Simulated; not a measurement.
# HfNCl: a trial structure relaxed, part 3 of 4

Aim: relax HfNCl from this start, YClO type (P4/nmm, No. 129), and see where it ends.

DFT PBE, scalar-relativistic, plane waves, PAW. The steps go on from the part before.

**4. A loose first relaxation (candidate A)**

input.yaml

```yaml
crystal:
  lattice:
    - [3.7173379216, 0.0, 0.0]
    - [0.0, 3.7173379216, 0.0]
    - [0.0, 0.0, 6.3868128356]
  atoms:
    - { symbol: Hf, position: [0.0, 0.5, 0.6848337412] }
    - { symbol: Hf, position: [0.5, 0.0, 0.3151662588] }
    - { symbol: "N", position: [0.0, 0.5, 0.3739730483] }
    - { symbol: "N", position: [0.5, 0.0, 0.6260269517] }
    - { symbol: Cl, position: [0.0, 0.0, 0.0] }
    - { symbol: Cl, position: [0.5, 0.5, 0.0] }
basis:
  ecutwfc: 420
kpoints:
  mp_grid: { grid: [6, 6, 4] }
hamiltonian:
  xc: pbe
scf:
  occupations: { method: gaussian, width: 0.1 }
  lower_state_search: "off"
output:
  forces: true
  stress: true
  eigenvalues: true
relax:
  adjacent_minimum: "off"
  f_tol: 0.04
  max_steps: 70
  cell: { stress_tol: 0.4 }
```

Command:

```console
dft run input.yaml --threads 1 --pin off --max-ram 2560MiB --backend cpu --events-out ev --progress --plain --runs-dir out
```

What it wrote, cut to the lines that bear on the results:

```text
Warning: RAYON_NUM_THREADS=1 ignored (pool sized by the plan → 1); use --threads N
[...]
Pseudopotentials: kind: paw
Pseudopotential: Hf, paw, valence charge 26, recommended cutoff 420 eV (normal), Hf.paw
Pseudopotential: N, paw, valence charge 5, recommended cutoff 420 eV (normal), N.paw
Pseudopotential: Cl, paw, valence charge 7, recommended cutoff 420 eV (normal), Cl.paw
Functional definition: PBE
[...]
Crystal: 6 atoms, lattice volume = 88.257 Å³
[...]
  cell:  # Å, volume = 88.2568 Å³
    - [3.7173379216, 0.0, 0.0]
    - [0.0, 3.7173379216, 0.0]
    - [0.0, 0.0, 6.3868128356]
  atoms:
    - { symbol: Hf, position: [0.0, 0.49999999999999994, 0.6848337411999998] }
    - { symbol: Hf, position: [0.49999999999999994, 0.0, 0.31516625879999993] }
    - { symbol: N, position: [0.0, 0.49999999999999994, 0.3739730483] }
    - { symbol: N, position: [0.49999999999999994, 0.0, 0.6260269516999999] }
    - { symbol: Cl, position: [0.0, 0.0, 0.0] }
    - { symbol: Cl, position: [0.49999999999999994, 0.49999999999999994, 0.0] }
```

Run time: 15 s. Hardware: 1 thread of Arm Neoverse V2, shared host; peak memory 0.41 GiB.

The steps of the relaxation:

```csv
step,E - E(step 1) (eV/cell),largest force component (eV/Å),pressure (GPa),volume (Å³)
1,0.0000,0.0070,-0.04,88.26
2,0.0000,0.0070,-0.04,88.26
```

Step 1 is the start. Step 2 repeats the geometry before it on a plane-wave basis chosen anew for that cell, so its energy need not be comparable with the rows above.

|  | before | after | change |
| --- | --- | --- | --- |
| a (Å) | 3.717 | 3.717 | 0.0 % |
| b (Å) | 3.717 | 3.717 | 0.0 % |
| c (Å) | 6.387 | 6.387 | 0.0 % |
| volume (Å³/atom) | 14.71 | 14.71 | 0.0 % |
| shortest distance (Å) | 1.985 | 1.985 | 0.0 % |
| space group (0.01 Å) | P4/nmm | P4/nmm | same |

The run keeps the 16 symmetry operations of the start, so it could not have lowered the symmetry.

**5. The relaxation (candidate A)**

Changes to input.yaml since step 4:

```diff
@@ -15,3 +15,3 @@
 kpoints:
-  mp_grid: { grid: [6, 6, 4] }
+  mp_grid: { grid: [10, 10, 6] }
 hamiltonian:
@@ -20,3 +20,2 @@
   occupations: { method: gaussian, width: 0.1 }
-  lower_state_search: "off"
 output:
@@ -27,4 +26,4 @@
   adjacent_minimum: "off"
-  f_tol: 0.04
-  max_steps: 70
-  cell: { stress_tol: 0.4 }
+  f_tol: 0.01
+  max_steps: 80
+  cell: { stress_tol: 0.05 }
```

Command:

```console
dft run input.yaml --threads 1 --pin off --max-ram 2560MiB --backend cpu --events-out ev --progress --plain --runs-dir out
```

What it wrote:

```text
Warning: RAYON_NUM_THREADS=1 ignored (pool sized by the plan → 1); use --threads N
[... 10 set-up lines as earlier in the session ...]
Crystal: 6 atoms, lattice volume = 88.257 Å³
Basis set: ecut = 420 eV, 1733 PW (Γ), exchange–correlation on 50×50×90 points (8 copies of the dense FFT grid, shifted against one another)
Bands: 46, of which v1, the nominal top of the filled ones, is band 38 counted from 1 (37 counted from 0)
[... 1 set-up line as earlier in the session ...]
Space group: P4/nmm (ITA 129), of the structure as read, at distance tolerance 4.5e-5 Å
k-points: 84 of 600
[... 10 set-up lines as earlier in the session ...]
SCF iter   1: F=—  HF=-34373.818833 eV  |F-HF|=—  |Δ(HF+E_count)|=         —  Δρ=9.44e-3  dr2=1.37e-1  ethr=1.77e-3  ⟨swp⟩=5.8  Hψ=12740  notcnv=0
preconditioner: auto → Kerker (q_TF=auto, 2.661 Å⁻¹)  [metal: Δε(μ)=0.084 eV  Ē_g=16.304 eV  σ=0.100 eV  W_gap=0.43  n_scr=36 (ndim 8)  ℏωp=33.5 eV  f_vac=0.000  D(μ)=0.67/eV (n_scr^D=2)]
SCF iter   2: F=—  HF=-34373.796797 eV  |F-HF|=—  |Δ(HF+E_count)|=   2.20e-2  Δρ=3.92e-3  dr2=3.63e-2  ethr=1.81e-4  ⟨swp⟩=2.0  Hψ=5056  notcnv=0  defer=47
SCF iter   3: F=—  HF=-34373.792520 eV  |F-HF|=—  |Δ(HF+E_count)|=   4.28e-3  Δρ=2.09e-3  dr2=1.52e-2  ethr=4.78e-5  ⟨swp⟩=1.8  Hψ=5019  notcnv=0  defer=47
SCF iter   4: F=—  HF=-34373.790378 eV  |F-HF|=—  |Δ(HF+E_count)|=   2.14e-3  Δρ=1.06e-3  dr2=3.05e-3  ethr=1.99e-5  ⟨swp⟩=3.0  Hψ=7248  notcnv=0  defer=47
SCF iter   5: F=—  HF=-34373.789710 eV  |F-HF|=—  |Δ(HF+E_count)|=   6.68e-4  Δρ=5.54e-4  dr2=1.00e-3  ethr=4.02e-6  ⟨swp⟩=2.0  Hψ=5093  notcnv=0  defer=47
SCF iter   6: F=—  HF=-34373.789416 eV  |F-HF|=—  |Δ(HF+E_count)|=   2.94e-4  Δρ=2.49e-4  dr2=1.02e-4  ethr=1.32e-6  ⟨swp⟩=2.8  Hψ=6483  notcnv=0  defer=47
SCF iter   7: F=—  HF=-34373.789430 eV  |F-HF|=—  |Δ(HF+E_count)|=   1.42e-5  Δρ=7.84e-5  dr2=3.15e-6  ethr=1.34e-7  ⟨swp⟩=2.0  Hψ=6832  notcnv=0  defer=47
SCF iter   8: F=—  HF=-34373.789456 eV  |F-HF|=—  |Δ(HF+E_count)|=   2.58e-5  Δρ=1.42e-5  dr2=5.05e-7  ethr=4.15e-9  ⟨swp⟩=2.0  Hψ=6111  notcnv=0  defer=101
SCF iter   9: F=-34373.789456 eV  HF=-34373.789456 eV  |F-HF|=2.53e-8  |Δ(HF+E_count)|=   5.13e-8  Δρ=5.00e-6  dr2=2.12e-8  ethr=1.32e-10  ⟨swp⟩=8.5  Hψ=16403  notcnv=0
SCF 1 converged in 9 iterations: F = -34373.789456 eV  dr2 = 2.12e-8
relax step   1: F+E_penalty+E_count = -34373.78945584 eV  Δ(F+E_penalty+E_count) = +0.000e0 eV  max|allowed force component| = 5.715e-2 eV/Å  Δτ_max = 0.0000 Å  P = +0.041 GPa  Ω = 88.257 Å³  (9 SCF iters, dr2 threshold 1.00e-7 eV, accepted)
Crystal: 6 atoms, lattice volume = 88.432 Å³
[... 2 set-up lines as earlier in the session ...]
iter 1 solved again at ethr=6.12e-6 eV; its pass at ethr=3.10e-3 eV (dr2=4.65e-3 eV) is discarded
SCF iter   1: F=—  HF=-34373.788323 eV  |F-HF|=—  |Δ(HF+E_count)|=         —  Δρ=2.33e-3  dr2=4.38e-3  ethr=6.12e-6  ⟨swp⟩=1.6  Hψ=13346  notcnv=0
preconditioner: auto → Kerker (q_TF=auto, 2.660 Å⁻¹)  [metal: Δε(μ)=0.081 eV  Ē_g=16.314 eV  σ=0.100 eV  W_gap=0.40  n_scr=36 (ndim 8)  ℏωp=33.5 eV  f_vac=0.000  D(μ)=0.71/eV (n_scr^D=2)]
SCF iter   2: F=—  HF=-34373.787749 eV  |F-HF|=—  |Δ(HF+E_count)|=   5.73e-4  Δρ=1.12e-3  dr2=1.18e-3  ethr=5.76e-6  ⟨swp⟩=2.0  Hψ=4376  notcnv=0
SCF iter   3: F=—  HF=-34373.787565 eV  |F-HF|=—  |Δ(HF+E_count)|=   1.84e-4  Δρ=3.40e-4  dr2=3.22e-4  ethr=1.56e-6  ⟨swp⟩=1.1  Hψ=3872  notcnv=0
SCF iter   4: F=—  HF=-34373.787502 eV  |F-HF|=—  |Δ(HF+E_count)|=   6.30e-5  Δρ=1.53e-4  dr2=5.93e-5  ethr=4.23e-7  ⟨swp⟩=2.0  Hψ=4365  notcnv=0
SCF iter   5: F=—  HF=-34373.787530 eV  |F-HF|=—  |Δ(HF+E_count)|=   2.76e-5  Δρ=7.77e-5  dr2=7.64e-6  ethr=7.80e-8  ⟨swp⟩=2.0  Hψ=6194  notcnv=0
SCF iter   6: F=—  HF=-34373.787524 eV  |F-HF|=—  |Δ(HF+E_count)|=   5.54e-6  Δρ=3.94e-5  dr2=1.75e-6  ethr=1.00e-8  ⟨swp⟩=2.0  Hψ=6975  notcnv=0
SCF iter   7: F=-34373.787524 eV  HF=-34373.787525 eV  |F-HF|=2.23e-8  |Δ(HF+E_count)|=   1.14e-7  Δρ=1.10e-5  dr2=1.34e-7  ethr=2.69e-10  ⟨swp⟩=3.1  Hψ=16180  notcnv=0
SCF 2 converged in 7 iterations: F = -34373.787524 eV  dr2 = 1.34e-7
relax step   2: F+E_penalty+E_count = -34373.78752450 eV  Δ(F+E_penalty+E_count) = +1.931e-3 eV  max|allowed force component| = 1.210e-1 eV/Å  Δτ_max = 0.0099 Å  P = -0.066 GPa  Ω = 88.432 Å³  energy of the carried Pulay correction = -2.655e-4 eV  (7 SCF iters, dr2 threshold 2.04e-7 eV, rejected (line search))
Crystal: 6 atoms, lattice volume = 88.358 Å³
iter 1 solved again at ethr=2.09e-6 eV; its pass at ethr=3.10e-3 eV (dr2=1.59e-3 eV) is discarded
SCF iter   1: F=—  HF=-34373.789897 eV  |F-HF|=—  |Δ(HF+E_count)|=         —  Δρ=1.64e-3  dr2=1.53e-3  ethr=2.09e-6  ⟨swp⟩=2.0  Hψ=13768  notcnv=0
preconditioner: auto → Kerker (q_TF=auto, 2.661 Å⁻¹)  [metal: Δε(μ)=0.001 eV  Ē_g=16.312 eV  σ=0.100 eV  W_gap=0.01  n_scr=36 (ndim 8)  ℏωp=33.5 eV  f_vac=0.000  D(μ)=0.78/eV (n_scr^D=2)]
SCF iter   2: F=—  HF=-34373.789697 eV  |F-HF|=—  |Δ(HF+E_count)|=   2.01e-4  Δρ=7.88e-4  dr2=3.22e-4  ethr=2.01e-6  ⟨swp⟩=2.0  Hψ=4421  notcnv=0
SCF iter   3: F=—  HF=-34373.789654 eV  |F-HF|=—  |Δ(HF+E_count)|=   4.23e-5  Δρ=2.25e-4  dr2=7.02e-5  ethr=4.23e-7  ⟨swp⟩=1.6  Hψ=3962  notcnv=0
SCF iter   4: F=—  HF=-34373.789674 eV  |F-HF|=—  |Δ(HF+E_count)|=   2.01e-5  Δρ=6.66e-5  dr2=1.12e-5  ethr=9.24e-8  ⟨swp⟩=2.0  Hψ=4397  notcnv=0
SCF iter   5: F=—  HF=-34373.789673 eV  |F-HF|=—  |Δ(HF+E_count)|=   1.11e-6  Δρ=4.22e-5  dr2=2.90e-6  ethr=1.47e-8  ⟨swp⟩=2.1  Hψ=6519  notcnv=0
SCF iter   6: F=—  HF=-34373.789672 eV  |F-HF|=—  |Δ(HF+E_count)|=   8.80e-7  Δρ=2.05e-5  dr2=5.86e-7  ethr=3.81e-9  ⟨swp⟩=2.0  Hψ=6811  notcnv=0
SCF iter   7: F=—  HF=-34373.789672 eV  |F-HF|=—  |Δ(HF+E_count)|=   2.49e-8  Δρ=5.39e-6  dr2=4.42e-8  ethr=7.71e-10  ⟨swp⟩=3.0  Hψ=7285  notcnv=0
SCF iter   8: F=—  HF=-34373.789672 eV  |F-HF|=—  |Δ(HF+E_count)|=  7.28e-10  Δρ=1.64e-6  dr2=3.68e-9  ethr=5.82e-11  ⟨swp⟩=2.4  Hψ=5807  notcnv=0
SCF iter   9: F=—  HF=-34373.789672 eV  |F-HF|=—  |Δ(HF+E_count)|=   1.00e-9  Δρ=6.52e-7  dr2=4.93e-10  ethr=4.84e-12  ⟨swp⟩=2.0  Hψ=6977  notcnv=0
SCF iter  10: F=-34373.789672 eV  HF=-34373.789672 eV  |F-HF|=1.46e-11  |Δ(HF+E_count)|=  3.64e-11  Δρ=1.49e-7  dr2=2.04e-11  ethr=1.00e-12  ⟨swp⟩=3.0  Hψ=16202  notcnv=0
SCF 3 converged in 10 iterations: F = -34373.789672 eV  dr2 = 2.04e-11
relax step   3: F+E_penalty+E_count = -34373.78967237 eV  Δ(F+E_penalty+E_count) = -2.165e-4 eV  max|allowed force component| = 5.537e-3 eV/Å  Δτ_max = 0.0036 Å  P = -0.053 GPa  Ω = 88.358 Å³  energy of the carried Pulay correction = -1.536e-4 eV  (10 SCF iters, accepted)
Crystal: 6 atoms, lattice volume = 88.353 Å³
iter 1 solved again at ethr=1.52e-7 eV; its pass at ethr=3.10e-3 eV (dr2=1.15e-4 eV) is discarded
SCF iter   1: F=—  HF=-34373.789764 eV  |F-HF|=—  |Δ(HF+E_count)|=         —  Δρ=3.48e-4  dr2=1.07e-4  ethr=1.52e-7  ⟨swp⟩=2.3  Hψ=16101  notcnv=0
preconditioner: auto → Kerker (q_TF=auto, 2.661 Å⁻¹)  [metal: Δε(μ)=0.007 eV  Ē_g=16.312 eV  σ=0.100 eV  W_gap=0.04  n_scr=36 (ndim 8)  ℏωp=33.5 eV  f_vac=0.000  D(μ)=0.75/eV (n_scr^D=2)]
SCF iter   2: F=—  HF=-34373.789750 eV  |F-HF|=—  |Δ(HF+E_count)|=   1.39e-5  Δρ=1.92e-4  dr2=4.31e-5  ethr=1.41e-7  ⟨swp⟩=1.0  Hψ=3867  notcnv=0
SCF iter   3: F=—  HF=-34373.789772 eV  |F-HF|=—  |Δ(HF+E_count)|=   2.15e-5  Δρ=6.26e-5  dr2=1.06e-5  ethr=5.67e-8  ⟨swp⟩=3.0  Hψ=7082  notcnv=0
SCF iter   4: F=—  HF=-34373.789770 eV  |F-HF|=—  |Δ(HF+E_count)|=   2.08e-6  Δρ=3.33e-5  dr2=2.51e-6  ethr=1.40e-8  ⟨swp⟩=3.0  Hψ=6687  notcnv=0
SCF iter   5: F=—  HF=-34373.789769 eV  |F-HF|=—  |Δ(HF+E_count)|=   3.83e-7  Δρ=2.14e-5  dr2=4.89e-7  ethr=3.30e-9  ⟨swp⟩=2.0  Hψ=6007  notcnv=0
SCF iter   6: F=-34373.789769 eV  HF=-34373.789769 eV  |F-HF|=3.10e-8  |Δ(HF+E_count)|=   1.80e-7  Δρ=7.68e-6  dr2=5.20e-8  ethr=1.14e-10  ⟨swp⟩=3.0  Hψ=16230  notcnv=0
SCF 4 converged in 6 iterations: F = -34373.789769 eV  dr2 = 5.20e-8
relax step   4: F+E_penalty+E_count = -34373.78976892 eV  Δ(F+E_penalty+E_count) = -9.655e-5 eV  max|allowed force component| = 1.001e-2 eV/Å  Δτ_max = 0.0018 Å  P = -0.019 GPa  Ω = 88.353 Å³  energy of the carried Pulay correction = -1.462e-4 eV  (6 SCF iters, dr2 threshold 8.66e-8 eV, accepted)
iter 1 solved again at ethr=1.69e-9 eV; its pass at ethr=3.10e-3 eV (dr2=1.28e-6 eV) is discarded
SCF iter   1: F=—  HF=-34373.789737 eV  |F-HF|=—  |Δ(HF+E_count)|=         —  Δρ=4.11e-5  dr2=1.38e-6  ethr=1.69e-9  ⟨swp⟩=2.0  Hψ=16339  notcnv=0
preconditioner: auto → Kerker (q_TF=auto, 2.661 Å⁻¹)  [metal: Δε(μ)=0.007 eV  Ē_g=16.312 eV  σ=0.100 eV  W_gap=0.04  n_scr=36 (ndim 8)  ℏωp=33.5 eV  f_vac=0.000  D(μ)=0.76/eV (n_scr^D=2)]
SCF iter   2: F=—  HF=-34373.789766 eV  |F-HF|=—  |Δ(HF+E_count)|=   2.86e-5  Δρ=2.18e-5  dr2=5.17e-7  ethr=1.69e-9  ⟨swp⟩=2.0  Hψ=6155  notcnv=0
SCF iter   3: F=—  HF=-34373.789766 eV  |F-HF|=—  |Δ(HF+E_count)|=   1.30e-7  Δρ=8.74e-6  dr2=1.13e-7  ethr=6.80e-10  ⟨swp⟩=3.0  Hψ=6734  notcnv=0
SCF iter   4: F=—  HF=-34373.789766 eV  |F-HF|=—  |Δ(HF+E_count)|=   2.87e-8  Δρ=3.80e-6  dr2=3.14e-8  ethr=1.48e-10  ⟨swp⟩=2.0  Hψ=6816  notcnv=0
SCF iter   5: F=—  HF=-34373.789766 eV  |F-HF|=—  |Δ(HF+E_count)|=   3.75e-9  Δρ=2.20e-6  dr2=1.41e-8  ethr=1.85e-11  ⟨swp⟩=4.1  Hψ=13535  notcnv=0
SCF iter   6: F=-34373.789766 eV  HF=-34373.789766 eV  |F-HF|=1.24e-9  |Δ(HF+E_count)|=   2.84e-9  Δρ=7.41e-7  dr2=1.57e-9  ethr=1.85e-11  ⟨swp⟩=4.0  Hψ=12621  notcnv=0
SCF 5 converged in 6 iterations: F = -34373.789766 eV  dr2 = 1.57e-9
relax step   5: F+E_penalty+E_count = -34373.78976585 eV  Δ(F+E_penalty+E_count) = +3.068e-6 eV  max|allowed force component| = 3.555e-3 eV/Å  Δτ_max = 0.0001 Å  P = -0.008 GPa  Ω = 88.358 Å³  energy of the carried Pulay correction = -1.539e-4 eV  (6 SCF iters, dr2 threshold 1.40e-8 eV, accepted)
[... 1 set-up line as earlier in the session ...]
iter 1 solved again at ethr=7.96e-8 eV; its pass at ethr=3.10e-3 eV (dr2=6.05e-5 eV) is discarded
SCF iter   1: F=—  HF=-34373.789910 eV  |F-HF|=—  |Δ(HF+E_count)|=         —  Δρ=1.36e-5  dr2=1.93e-8  ethr=7.96e-8  ⟨swp⟩=3.0  Hψ=23211  notcnv=0
SCF iter   2: F=—  HF=-34373.789946 eV  |F-HF|=—  |Δ(HF+E_count)|=   3.56e-5  Δρ=7.58e-6  dr2=7.54e-9  ethr=2.54e-11  ⟨swp⟩=3.0  Hψ=8776  notcnv=0
SCF iter   3: F=—  HF=-34373.789946 eV  |F-HF|=—  |Δ(HF+E_count)|=   4.82e-8  Δρ=3.66e-6  dr2=1.66e-9  ethr=9.93e-12  ⟨swp⟩=2.0  Hψ=6154  notcnv=0
SCF iter   4: F=—  HF=-34373.789946 eV  |F-HF|=—  |Δ(HF+E_count)|=   1.39e-8  Δρ=3.21e-7  dr2=1.95e-10  ethr=2.18e-12  ⟨swp⟩=2.0  Hψ=6186  notcnv=0
SCF iter   5: F=—  HF=-34373.789946 eV  |F-HF|=—  |Δ(HF+E_count)|=    0.00e0  Δρ=1.61e-7  dr2=1.21e-10  ethr=1.00e-12  ⟨swp⟩=4.5  Hψ=13826  notcnv=0
SCF iter   6: F=-34373.789946 eV  HF=-34373.789946 eV  |F-HF|=2.18e-11  |Δ(HF+E_count)|=  7.28e-12  Δρ=1.20e-7  dr2=3.08e-11  ethr=1.00e-12  ⟨swp⟩=3.0  Hψ=13483  notcnv=0
SCF 6 converged in 6 iterations: F = -34373.789946 eV  dr2 = 3.08e-11
relax step   6: F+E_penalty+E_count = -34373.78994599 eV  Δ(F+E_penalty+E_count) = -1.801e-4 eV  max|allowed force component| = 3.767e-3 eV/Å  Δτ_max = 0.0000 Å  P = -0.005 GPa  Ω = 88.358 Å³  stress off target by 2.60e-2 GPa  SCF on the basis re-selected at this cell (its energy is not comparable with the rows above)  (6 SCF iters)
basis re-selected at this cell: Δ(F+E_penalty+E_count) = -1.801e-4 eV, ΔP = +0.003 GPa vs the last step (what re-selecting the basis moved, of the pressure what is left beyond the Pulay correction that the steps carried, after the strain that the cell walked since its last selection, with what the two solves' SCF thresholds leave and, on support functions, any second-order correction that the steps lacked; it is no measure of the basis error at this ecutwfc). This SCF's stress stands 2.60e-2 GPa from its target on what of the cell is left free (relax.cell.stress_tol is 5.00e-2 GPa) and its largest allowed force component is 3.77e-3 eV/Å (relax.f_tol is 1.00e-2 eV/Å): within both
SCF converged after 6 iterations
Free energy (F): -34373.789946 eV
Harris-Foulkes:  -34373.789946 eV  (|F-HF|=2.18e-11)
Internal energy: -34373.786158 eV  (E = F + TS)
E sigma→0 (E₀):  -34373.788052 eV
Entropy (-TS):   -0.003788 eV (-0.631 meV/atom)
Fermi energy:    14.821623 eV
--- Per-component energies (eV) ---
  E_band       = -65.705169
  E_kinetic    = 1420.215362
  E_local      = -12494.819798  (includes V_loc(G=0)·N_el)
  E_nonlocal   = -2340.075314
  E_hartree    = 5724.584156
  E_xc         = -932.872950
  E_vxc        = -927.443578  (∫ρ·V_xc dr)
  E_paw        = -15422.090586  (= ΣΔE_a)
  E_vpaw       = 2827.249328  (= ΣTr[D̂ρ^β])
  E_aug_tail   = 0.000361  (compensation charges beyond the density's cutoff)
  E_ewald      = -10328.727391
  E_smearing   = -0.003788  (= −TS)
  E_closure    = -0.000000  (closes the sum)
  Σ components = -34373.789946   (vs F -34373.789946, Δ=0.00e0)
--- Forces (eV/Å), atoms counted from 1 ---
  atom   1  Hf     0.00000000     0.00000000    -0.00376738
  atom   2  Hf     0.00000000     0.00000000     0.00376738
  atom   3  N      0.00000000     0.00000000    -0.00162497
  atom   4  N      0.00000000     0.00000000     0.00162497
  atom   5  Cl     0.00000000     0.00000000     0.00000000
  atom   6  Cl     0.00000000     0.00000000    -0.00000000
  max |Σ_I F_I| component: 4.16e-17 eV/Å
--- Stress (GPa, compression-positive) ---
        0.004960       0.000000       0.000000
        0.000000       0.004960       0.000000
        0.000000       0.000000      -0.025970
  P = ⅓ Tr σ = -0.0053 GPa (-0.053 kbar)
--- Band table (eV; the first three rows and the last of 84) ---
  k-point 0: bands = ["-48.0371", "-48.0281", "-16.7041", "-16.7041", "-16.6718", "-16.6428", "-16.6428", "-16.5230", "-3.3152", "0.4215", "1.3344", "1.6271", "1.9484", "1.9484", "1.9486", "1.9486", "2.0031", "2.0144", "2.0303", "2.0402", "2.0687", "2.0687", "2.0691", "2.0691", "2.1846", "2.4326", "7.7439", "8.3547", "8.3547", "10.5063", "11.8509", "11.9802", "11.9802", "13.5690", "13.5690", "13.8161", "13.8161", "14.0557", "14.3177", "15.7677", "16.7066", "17.3400", "17.5522", "17.8326", "18.3418", "18.3418"]
  k-point 1: bands = ["-48.0371", "-48.0281", "-16.7038", "-16.7038", "-16.6678", "-16.6432", "-16.6432", "-16.5273", "-3.2927", "0.4216", "1.2280", "1.6417", "1.9484", "1.9484", "1.9486", "1.9486", "1.9996", "2.0146", "2.0302", "2.0444", "2.0671", "2.0671", "2.0707", "2.0707", "2.1737", "2.4629", "7.9128", "8.3479", "8.3479", "10.4549", "11.8398", "11.9394", "11.9394", "13.6659", "13.6659", "13.8812", "13.8812", "14.0170", "14.2818", "15.8713", "16.7406", "17.2759", "17.4045", "17.7769", "17.9684", "17.9684"]
  k-point 2: bands = ["-48.0370", "-48.0281", "-16.7030", "-16.7030", "-16.6589", "-16.6440", "-16.6440", "-16.5369", "-3.2465", "0.4219", "1.0398", "1.6560", "1.9485", "1.9485", "1.9487", "1.9487", "1.9940", "2.0149", "2.0298", "2.0513", "2.0657", "2.0657", "2.0720", "2.0720", "2.1604", "2.5090", "8.2636", "8.3343", "8.3343", "10.3602", "11.8656", "11.8656", "11.9053", "13.3417", "13.8803", "13.8803", "14.0062", "14.0062", "14.8812", "16.1140", "16.5812", "16.8206", "17.3172", "17.4069", "17.4069", "17.6545"]
  k-point 83: bands = ["-48.0287", "-48.0287", "-16.7881", "-16.7881", "-16.7083", "-16.7083", "-16.5740", "-16.5740", "-1.3597", "-1.3597", "1.6037", "1.6037", "1.9484", "1.9484", "1.9537", "1.9537", "2.0111", "2.0111", "2.0190", "2.0190", "2.0692", "2.0692", "2.0739", "2.0739", "2.3930", "2.3930", "6.6234", "6.6234", "9.3522", "9.3522", "10.4756", "10.4756", "13.1105", "13.1105", "13.3831", "13.3831", "14.9068", "14.9068", "17.6097", "17.6097", "18.6445", "18.6445", "18.7118", "18.7118", "19.0078", "19.0078"]
--- Relaxed structure (5 steps of the walk, 4 accepted, 1 SCFs on fresh bases) ---
  F+E_penalty+E_count = -34373.78994599 eV   max|allowed force component| = 3.767e-3 eV/Å   (the final SCF, on the basis selected at the relaxed cell)
  cell:  # Å, volume = 88.3584 Å³
    - [3.7238791638372826, 8.04006896857065e-35, 0.0]
    - [8.04006896857065e-35, 3.7238791638372826, 0.0]
    - [0.0, 0.0, 6.371719077750245]
  atoms:
    - { symbol: Hf, position: [-4.553559296690248e-37, 0.5, 0.6856543234421237] }
    - { symbol: Hf, position: [0.5, -5.059510329655668e-38, 0.3143456765578761] }
    - { symbol: N, position: [-1.6696384087864292e-36, 0.5, 0.3740779459528288] }
    - { symbol: N, position: [0.5, -5.059510329655668e-38, 0.6259220540471713] }
    - { symbol: Cl, position: [2.3779698549382488e-36, -5.059510329655849e-38, 2.8292728585013862e-21] }
    - { symbol: Cl, position: [0.5, 0.5, 2.829272858501748e-21] }
```

Run time: 2.1 min. Hardware: 1 thread of Arm Neoverse V2, shared host; peak memory 0.54 GiB.

Relaxation path:

| step | E - E(step 1) (eV/cell) | largest force component (eV/Å) | pressure (GPa) | volume (Å³) |
| --- | --- | --- | --- | --- |
| 1 | 0.0000 | 0.0571 | 0.04 | 88.26 |
| 2 | 0.0019 | 0.1210 | -0.07 | 88.43 |
| 3 | -0.0002 | 0.0055 | -0.05 | 88.36 |
| 4 | -0.0003 | 0.0100 | -0.02 | 88.35 |
| 5 | -0.0003 | 0.0036 | -0.01 | 88.36 |
| 6 | -0.0005 | 0.0038 | -0.01 | 88.36 |

Step 1 is the start. Step 6 repeats the geometry before it on a plane-wave basis chosen anew for that cell, so its energy need not be comparable with the rows above. Step 2 was tried and not accepted.

|  | before | after | change |
| --- | --- | --- | --- |
| a (Å) | 3.717 | 3.724 | +0.2 % |
| b (Å) | 3.717 | 3.724 | +0.2 % |
| c (Å) | 6.387 | 6.372 | -0.2 % |
| volume (Å³/atom) | 14.71 | 14.73 | +0.1 % |
| shortest distance (Å) | 1.985 | 1.985 | 0.0 % |
| space group (0.01 Å) | P4/nmm | P4/nmm | same |

Forces and stress were held to the start's 16 operations: a distortion of lower symmetry was not tested.

(Continued in part 4 of 4.)
